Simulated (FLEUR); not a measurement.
# InPt (R-3m) in FLEUR: settings compared

One crystal, InPt, is run at these levels: PBEsol, AM05; tasks: band structure, equation of state.

Everything below comes from runs of FLEUR MaX-R8.1 (later development tree). Logs are shortened: lines on timing, memory, paths and dates and some standing lists are left out, and cuts for length are marked.

### 1 The structure

It takes space group R-3m (No. 166, trigonal). Conventional cell: a = 3.165 Å, b = 3.165 Å, c = 12.986 Å, α = 90.00°, β = 90.00°, γ = 120.00°. Pt (site symmetry -3m) has 6 In at 2.83 Å and 6 Pt at 3.16 Å as nearest neighbours. In (site symmetry -3m) is surrounded by 6 Pt at 2.83 Å and 6 In at 3.16 Å.

The cell comes from a database or a generator and needn't be the stable form of this composition.

### 2 Band structure, PBEsol

inp.xml

```xml
<?xml version="1.0" encoding="UTF-8" standalone="no"?>
<fleurInput fleurInputVersion="0.39">
   <comment>
      InPt                                                                                                
   </comment>
   <calculationSetup>
      <cutoffs Kmax="4.39" Gmax="13.6" GmaxXC="13.6" numbands="0"/>
      <scfLoop itmax="60" minDistance="0.00001" maxIterBroyd="15" imix="Anderson" alpha="0.05" precondParam="0.0" spinf="2.0" sdNocoIR="T"/>
      <coreElectrons ctail="T" frcor="F" kcrel="0" coretail_lmax="0"/>
      <xcFunctional name="PBEs" relativisticCorrections="F"/>
      <magnetism jspins="1"/>
      <soc l_soc="F" theta="0.0" phi="0.0" spav="F"/>
      <expertModes spex="0" secvar="F"/>
      <geometryOptimization l_f="F" forcealpha="1.0" forcemix="BFGS" epsdisp="0.00001" epsforce="0.00001"/>
      <ldaU l_linMix="F" mixParam="0.05" spinf="1.0"/>
   </calculationSetup>
   <cell>
      <bzIntegration valenceElectrons="39.0" mode="hist" fermiSmearingEnergy="0.00183747">
         <kPointListSelection listName="default-1"/>
         <!-- k-points included here -->
         <xi:include xmlns:xi="http://www.w3.org/2001/XInclude" href="kpts.xml"> </xi:include>
      </bzIntegration>
      <!-- symmetry operations included here -->
      <xi:include xmlns:xi="http://www.w3.org/2001/XInclude" href="sym.xml"> </xi:include>
      <bulkLattice scale="1.0">
         <bravaisMatrix>
[... 33 lines left out ...]
         <energyParameters s="5" p="5" d="4" f="4"/>
         <lo type="SCLO" l="0" n="4" eDeriv="0"/>
         <lo type="SCLO" l="1" n="4" eDeriv="0"/>
         <lo type="SCLO" l="1" n="4" eDeriv="1"/>
         <lo type="SCLO" l="2" n="4" eDeriv="2"/>
         <lo type="SCLO" l="3" n="4" eDeriv="2"/>
      </species>
   </atomSpecies>
   <atomGroups>
      <atomGroup species="Platinum (Pt)">
         <relPos label="                   1">.0000000000 .0000000000 .0000000000</relPos>
         <force calculate="T" relaxXYZ="TTT"/>
      </atomGroup>
      <atomGroup species="Indium (In)">
         <relPos label="                   2">1.000/2.000 1.000/2.000 1.000/2.000</relPos>
         <force calculate="T" relaxXYZ="TTT"/>
      </atomGroup>
   </atomGroups>
   <output dos="F" band="F" slice="F">
      <checks vchk="F" cdinf="F"/>
      <bandDOS minEnergy="-.5*Htr" maxEnergy="0.5*Htr" sigma="0.015" storeEVData="T"/>
      <vacuumDOS vacdos="F" integ="F" star="F" nstars="0" locx1="0.0" locy1="0.0" locx2="0.0" locy2="0.0" nstm="0" tworkf="0.0"/>
      <unfoldingBand unfoldBand="F" supercellX="1" supercellY="1" supercellZ="1"/>
      <plotting iplot="0" polar="F">
         <plot TwoD="T" vec1="  1.0  0.0  0.0" vec2="  0.0  1.0  0.0" vec3="  0.0  0.0  1.0" zero="  0.0  0.0  0.0" file="plot"/>
      </plotting>
      <chargeDensitySlicing numkpt="0" minEigenval="0.0" maxEigenval="0.0" nnne="0" pallst="F"/>
      <specialOutput eonly="F"/>
      <moessbauerParams electricFieldGradient="T" isomerShift="T" coreHyperfine="T" valenceHyperfine="T"/>
      <magneticCircularDichroism mcd="F" energyLo="-10.0" energyUp="0.0"/>
   </output>
  <!-- We include the file relax.xml here to enable relaxations (see documentation) -->
  <xi:include xmlns:xi="http://www.w3.org/2001/XInclude" href="relax.xml"> <xi:fallback/> </xi:include>
</fleurInput>
```

crystal.txt

```
InPt
&input cartesian=F /
1.5824430615  0.9136239275  4.3286344515
-1.5824430615  0.9136239275  4.3286344515
0.0000000000  -1.8272478551  4.3286344515
1.8897261246
1.0 1.0 1.0

2
78 0.0000000000  0.0000000000  0.0000000000
49 0.5000000000  0.5000000000  0.5000000000

&kpt div1=10 div2=10 div3=10 gamma=T /
```

inp.xml (bands)

```
<?xml version="1.0" encoding="UTF-8" standalone="no"?>
<fleurInput fleurInputVersion="0.39">
   <comment>
      InPt                                                                                                
   </comment>
   <calculationSetup>
      <cutoffs Kmax="4.39" Gmax="13.6" GmaxXC="13.6" numbands="0"/>
      <scfLoop itmax="60" minDistance="0.00001" maxIterBroyd="15" imix="Anderson" alpha="0.05" precondParam="0.0" spinf="2.0" sdNocoIR="T"/>
      <coreElectrons ctail="T" frcor="F" kcrel="0" coretail_lmax="0"/>
      <xcFunctional name="PBEs" relativisticCorrections="F"/>
      <magnetism jspins="1"/>
      <soc l_soc="F" theta="0.0" phi="0.0" spav="F"/>
      <expertModes spex="0" secvar="F"/>
      <geometryOptimization l_f="F" forcealpha="1.0" forcemix="BFGS" epsdisp="0.00001" epsforce="0.00001"/>
      <ldaU l_linMix="F" mixParam="0.05" spinf="1.0"/>
   </calculationSetup>
   <cell>
      <bzIntegration valenceElectrons="39.0" mode="hist" fermiSmearingEnergy="0.00183747">
         <kPointListSelection listName="path-1"/>
         <!-- k-points included here -->
         <xi:include xmlns:xi="http://www.w3.org/2001/XInclude" href="kpts.xml"> </xi:include>
      </bzIntegration>
      <!-- symmetry operations included here -->
      <xi:include xmlns:xi="http://www.w3.org/2001/XInclude" href="sym.xml"> </xi:include>
      <bulkLattice scale="1.0">
         <bravaisMatrix>
[... 34 lines left out ...]
         <lo type="SCLO" l="0" n="4" eDeriv="0"/>
         <lo type="SCLO" l="1" n="4" eDeriv="0"/>
         <lo type="SCLO" l="1" n="4" eDeriv="1"/>
         <lo type="SCLO" l="2" n="4" eDeriv="2"/>
         <lo type="SCLO" l="3" n="4" eDeriv="2"/>
      </species>
   </atomSpecies>
   <atomGroups>
      <atomGroup species="Platinum (Pt)">
         <relPos label="                   1">.0000000000 .0000000000 .0000000000</relPos>
         <force calculate="T" relaxXYZ="TTT"/>
      </atomGroup>
      <atomGroup species="Indium (In)">
         <relPos label="                   2">1.000/2.000 1.000/2.000 1.000/2.000</relPos>
         <force calculate="T" relaxXYZ="TTT"/>
      </atomGroup>
   </atomGroups>
   <output dos="F" band="T" slice="F">
      <checks vchk="F" cdinf="F"/>
      <bandDOS minEnergy="-.5*Htr" maxEnergy="0.5*Htr" sigma="0.015" storeEVData="T"/>
      <vacuumDOS vacdos="F" integ="F" star="F" nstars="0" locx1="0.0" locy1="0.0" locx2="0.0" locy2="0.0" nstm="0" tworkf="0.0"/>
      <unfoldingBand unfoldBand="F" supercellX="1" supercellY="1" supercellZ="1"/>
      <plotting iplot="0" polar="F">
         <plot TwoD="T" vec1="  1.0  0.0  0.0" vec2="  0.0  1.0  0.0" vec3="  0.0  0.0  1.0" zero="  0.0  0.0  0.0" file="plot"/>
      </plotting>
      <chargeDensitySlicing numkpt="0" minEigenval="0.0" maxEigenval="0.0" nnne="0" pallst="F"/>
      <specialOutput eonly="F"/>
      <moessbauerParams electricFieldGradient="T" isomerShift="T" coreHyperfine="T" valenceHyperfine="T"/>
      <magneticCircularDichroism mcd="F" energyLo="-10.0" energyUp="0.0"/>
   </output>
  <!-- We include the file relax.xml here to enable relaxations (see documentation) -->
  <xi:include xmlns:xi="http://www.w3.org/2001/XInclude" href="relax.xml"> <xi:fallback/> </xi:include>
</fleurInput>
```

Potentials or basis: all-electron, FLAPW.

Run with:

```
$ inpgen -f crystal.txt -profile fastHighL
$ # inp.xml edited to the form shown
$ fleur_MPI
$ fleur_MPI   # second run, on inp.xml (bands)
```

The log of the run:

```text
Welcome to FLEUR        (www.flapw.de)
      MaX-Release 8.1          (www.max-centre.eu)

 ========== k-point set info ==========
 Selected k-point list: default-1
 k-point list type: mesh
 10 x 10 x 10
 Number of k points: 116

 ------------Calculation Setup---------------------------
 Number of MPI-tasks      :            1
 Number of PE/node        :            1
 Number of OMP-threads    :            1
 Most efficient MPI parallelization for:
           1           2           4          29          58         116
 Additional eigenvalue parallelization possible
 Number of basis functions:          442
 Approximate size of matrices (H+S) per k-point:         0.003 GB
 --------------------------------------------------------
 Iteration:     1   Distance:      11.50749986 me/bohr^3
 Iteration:     2   Distance:      10.21942559 me/bohr^3
 Iteration:     3   Distance:       5.24840493 me/bohr^3
 Iteration:     4   Distance:       2.40768127 me/bohr^3
 Iteration:     5   Distance:       1.62123086 me/bohr^3
 Iteration:     6   Distance:       0.56200313 me/bohr^3
 Iteration:     7   Distance:       0.18217223 me/bohr^3
 Iteration:     8   Distance:       0.07495628 me/bohr^3
 Iteration:     9   Distance:       0.01989776 me/bohr^3
 Iteration:    10   Distance:       0.01547635 me/bohr^3
 Iteration:    11   Distance:       0.00271723 me/bohr^3
 Iteration:    12   Distance:       0.00125685 me/bohr^3
 Iteration:    13   Distance:       0.00085548 me/bohr^3
 Iteration:    14   Distance:       0.00006685 me/bohr^3
 Iteration:    15   Distance:       0.00005972 me/bohr^3
 Iteration:    16   Distance:       0.00005549 me/bohr^3
 Iteration:    17   Distance:       0.00003327 me/bohr^3
 Iteration:    18   Distance:       0.00001689 me/bohr^3
 Iteration:    19   Distance:       0.00000373 me/bohr^3

 ********************************************************************
 Run finished successfully
 Stop message:
   all done
 ********************************************************************
```

It took 3.2 min on 1 thread of Intel Xeon Platinum 8259CL at 2.50GHz (Skylake/Cascade Lake), shared host; peak memory 0.09 GiB.

Results:

```yaml
Free_energy: -661840.8675 eV
Band_gap_along_the_path: none (metal or under the smearing width)
Valence_electrons_inside_the_program's_atomic_spheres: Pt 16.93; In 18.52 (radii Pt 2.66, In 2.23 bohr)
```

Levels at the corners of the path, in eV from the Fermi level:
```tsv
point	band 17	band 18	band 19	band 20	band 21	band 22	band 23	band 24
Γ	-2.82	-1.98	-1.98	-1.28	3.00	10.35	10.35	11.26
L	-3.70	-2.82	-0.94	0.40	3.33	4.65	8.30	8.95
B1	-3.41	-2.66	-0.43	0.51	0.81	1.87	6.32	7.55
B	-3.41	-2.66	-0.43	0.51	0.81	1.87	6.32	7.55
Z	-2.99	-2.99	-2.15	-2.15	10.92	11.58	12.19	12.19
Γ	-2.82	-1.98	-1.98	-1.28	3.00	10.35	10.35	11.26
X	-3.38	-2.86	-0.26	0.14	0.84	3.39	4.38	8.90
Q	-3.38	-2.86	-0.26	0.14	0.84	3.39	4.38	8.90
F	-2.66	-2.24	-0.92	-0.51	0.85	3.47	5.16	9.86
P1	-2.41	-1.86	-1.46	-0.98	0.81	5.28	5.79	9.38
Z	-2.99	-2.99	-2.15	-2.15	10.92	11.58	12.19	12.19
L	-3.70	-2.82	-0.94	0.40	3.33	4.65	8.30	8.95
P	-2.41	-1.86	-1.46	-0.98	0.81	5.28	5.79	9.38
```

Core levels (eV from the Fermi level):
| atom | levels |
| --- | --- |
| 1 Pt | 1s1/2 -78284.4, 2s1/2 -13739.5, 2p1/2 -13167.8, 2p3/2 -11439.5, 3s1/2 -3224.4, 3p1/2 -2968.0, 3p3/2 -2588.1, 4s1/2 -690.0, 3d3/2 -2161.5, 3d5/2 -2079.6, 4p1/2 -581.3, 4p3/2 -490.7, 4d3/2 -312.8, 4d5/2 -296.0, 4f5/2 -68.6, 4f7/2 -65.2 |
| 2 In | 1s1/2 -27718.1, 2s1/2 -4145.8, 2p1/2 -3866.4, 2p3/2 -3655.7, 3s1/2 -783.1, 3p1/2 -670.4, 3p3/2 -632.3, 3d3/2 -432.7, 3d5/2 -424.9 |

Caveat: spin-orbit coupling is left out, which moves the levels of the heavy elements.

### 3 Equation of state, AM05, 17.65 Å³/atom (volume scaled by 0.94)

Changes to inp.xml since step 2:

```diff
@@ -6,6 +6,8 @@
    <calculationSetup>
-      <cutoffs Kmax="4.39" Gmax="13.6" GmaxXC="13.6" numbands="0"/>
+      <cutoffs Kmax="4.54" Gmax="14.1" GmaxXC="14.1" numbands="0"/>
       <scfLoop itmax="60" minDistance="0.00001" maxIterBroyd="15" imix="Anderson" alpha="0.05" precondParam="0.0" spinf="2.0" sdNocoIR="T"/>
       <coreElectrons ctail="T" frcor="F" kcrel="0" coretail_lmax="0"/>
-      <xcFunctional name="PBEs" relativisticCorrections="F"/>
+      <xcFunctional name="LibXC" relativisticCorrections="F">
+         <LibXCName exchange="gga_x_am05" correlation="gga_c_am05"/>
+      </xcFunctional>
       <magnetism jspins="1"/>
@@ -24,3 +26,3 @@
       <xi:include xmlns:xi="http://www.w3.org/2001/XInclude" href="sym.xml"> </xi:include>
-      <bulkLattice scale="1.0">
+      <bulkLattice scale="0.9795861087">
          <bravaisMatrix>
@@ -34,3 +36,3 @@
       <species name="Platinum (Pt)" element="Pt" atomicNumber="78">
-         <mtSphere radius="2.66" gridPoints="879" logIncrement="0.015"/>
+         <mtSphere radius="2.64" gridPoints="879" logIncrement="0.015"/>
          <atomicCutoffs lmax="10" lnonsphr="10"/>
@@ -51,3 +53,3 @@
       <species name="Indium (In)" element="In" atomicNumber="49">
-         <mtSphere radius="2.23" gridPoints="737" logIncrement="0.017"/>
+         <mtSphere radius="2.16" gridPoints="737" logIncrement="0.017"/>
          <atomicCutoffs lmax="9" lnonsphr="9"/>
```

Potentials or basis: all-electron, FLAPW.

Run with:

```
$ inpgen -f crystal.txt -profile fastHighL
$ # inp.xml edited to the form shown
$ fleur_MPI
```

Run time: 2.7 min. Hardware: 1 thread of Arm Neoverse V2, shared host; peak memory 0.09 GiB.

It converged, with:

```
Free energy                                           : -661648.9954 eV
Band gap on the k mesh                                : none (metal or under the smearing width)
Valence electrons inside the program's atomic spheres : Pt 16.97; In 18.36 (radii Pt 2.64, In 2.16 bohr)
```

### 4 Equation of state, AM05, 18.02 Å³/atom (volume scaled by 0.96)

Changes to inp.xml since step 3:

```diff
@@ -26,3 +26,3 @@
       <xi:include xmlns:xi="http://www.w3.org/2001/XInclude" href="sym.xml"> </xi:include>
-      <bulkLattice scale="0.9795861087">
+      <bulkLattice scale="0.9864848297">
          <bravaisMatrix>
```

Run with:

```
$ inpgen -f crystal.txt -profile fastHighL
$ # inp.xml edited to the form shown
$ fleur_MPI
```

Run time: 2.7 min. Hardware: 1 thread of Arm Neoverse V2, shared host; peak memory 0.09 GiB.

The run converged. Its results:

* Free energy: -661648.9934 eV
* Band gap on the k mesh: none (metal or under the smearing width)
* Valence electrons inside the program's atomic spheres: Pt 16.93; In 18.34 (radii Pt 2.64, In 2.16 bohr)

### 5 Equation of state, AM05, 18.77 Å³/atom

Changes to inp.xml since step 4:

```diff
@@ -26,3 +26,3 @@
       <xi:include xmlns:xi="http://www.w3.org/2001/XInclude" href="sym.xml"> </xi:include>
-      <bulkLattice scale="0.9864848297">
+      <bulkLattice scale="1.0000000000">
          <bravaisMatrix>
```

Run with:

```
$ inpgen -f crystal.txt -profile fastHighL
$ # inp.xml edited to the form shown
$ fleur_MPI
```

It took 3 min on 1 thread of Arm Neoverse V2, shared host; peak memory 0.09 GiB.

It converged, with:

| Quantity | Value |
| --- | --- |
| Free energy | -661648.9492 eV |
| Band gap on the k mesh | none (metal or under the smearing width) |
| Valence electrons inside the program's atomic spheres | Pt 16.86; In 18.32 (radii Pt 2.64, In 2.16 bohr) |

### 6 Equation of state, AM05, 19.53 Å³/atom (volume scaled by 1.04)

Changes to inp.xml since step 5:

```diff
@@ -26,3 +26,3 @@
       <xi:include xmlns:xi="http://www.w3.org/2001/XInclude" href="sym.xml"> </xi:include>
-      <bulkLattice scale="1.0000000000">
+      <bulkLattice scale="1.0131594038">
          <bravaisMatrix>
```

Potentials or basis: all-electron, FLAPW.

Run with:

```
$ inpgen -f crystal.txt -profile fastHighL
$ # inp.xml edited to the form shown
$ fleur_MPI
```

It took 3 min on 1 thread of Arm Neoverse V2, shared host; peak memory 0.1 GiB.

Results (log left out):

- Free energy: -661648.8623 eV
- Band gap on the k mesh: none (metal or under the smearing width)
- Valence electrons inside the program's atomic spheres: Pt 16.81; In 18.30 (radii Pt 2.64, In 2.16 bohr)

### 7 Equation of state, AM05, 19.90 Å³/atom (volume scaled by 1.06)

Changes to inp.xml since step 6:

```diff
@@ -26,3 +26,3 @@
       <xi:include xmlns:xi="http://www.w3.org/2001/XInclude" href="sym.xml"> </xi:include>
-      <bulkLattice scale="1.0131594038">
+      <bulkLattice scale="1.0196128224">
          <bravaisMatrix>
```

Run with:

```
$ inpgen -f crystal.txt -profile fastHighL
$ # inp.xml edited to the form shown
$ fleur_MPI
```

Run time: 3.4 min. Hardware: 1 thread of Arm Neoverse V2, shared host; peak memory 0.09 GiB.

It converged, with:

* Free energy: -661648.8063 eV
* Band gap on the k mesh: none (metal or under the smearing width)
* Valence electrons inside the program's atomic spheres: Pt 16.78; In 18.29 (radii Pt 2.64, In 2.16 bohr)

### 8 Equation of state, AM05

Potentials or basis: all-electron, FLAPW.

No new run: the results of the series are fitted here.

What came out:

```yaml
Equilibrium_volume: 17.78 Å³/atom
Bulk_modulus_at_fixed_shape_and_positions: 154 GPa
Pressure_derivative_of_the_bulk_modulus: "5.5 (rough: it moves with the points fitted)"
```

Energy against volume, from the lowest point:
```csv
volume (Å³/atom),energy (meV/atom)
17.648,0.00
18.023,1.02
18.774,23.10
19.525,66.57
19.901,94.59
```

Caveat: the cell was scaled at fixed shape and fractional positions, which overstates the stiffness of a crystal with free parameters, most of all of layers and chains.
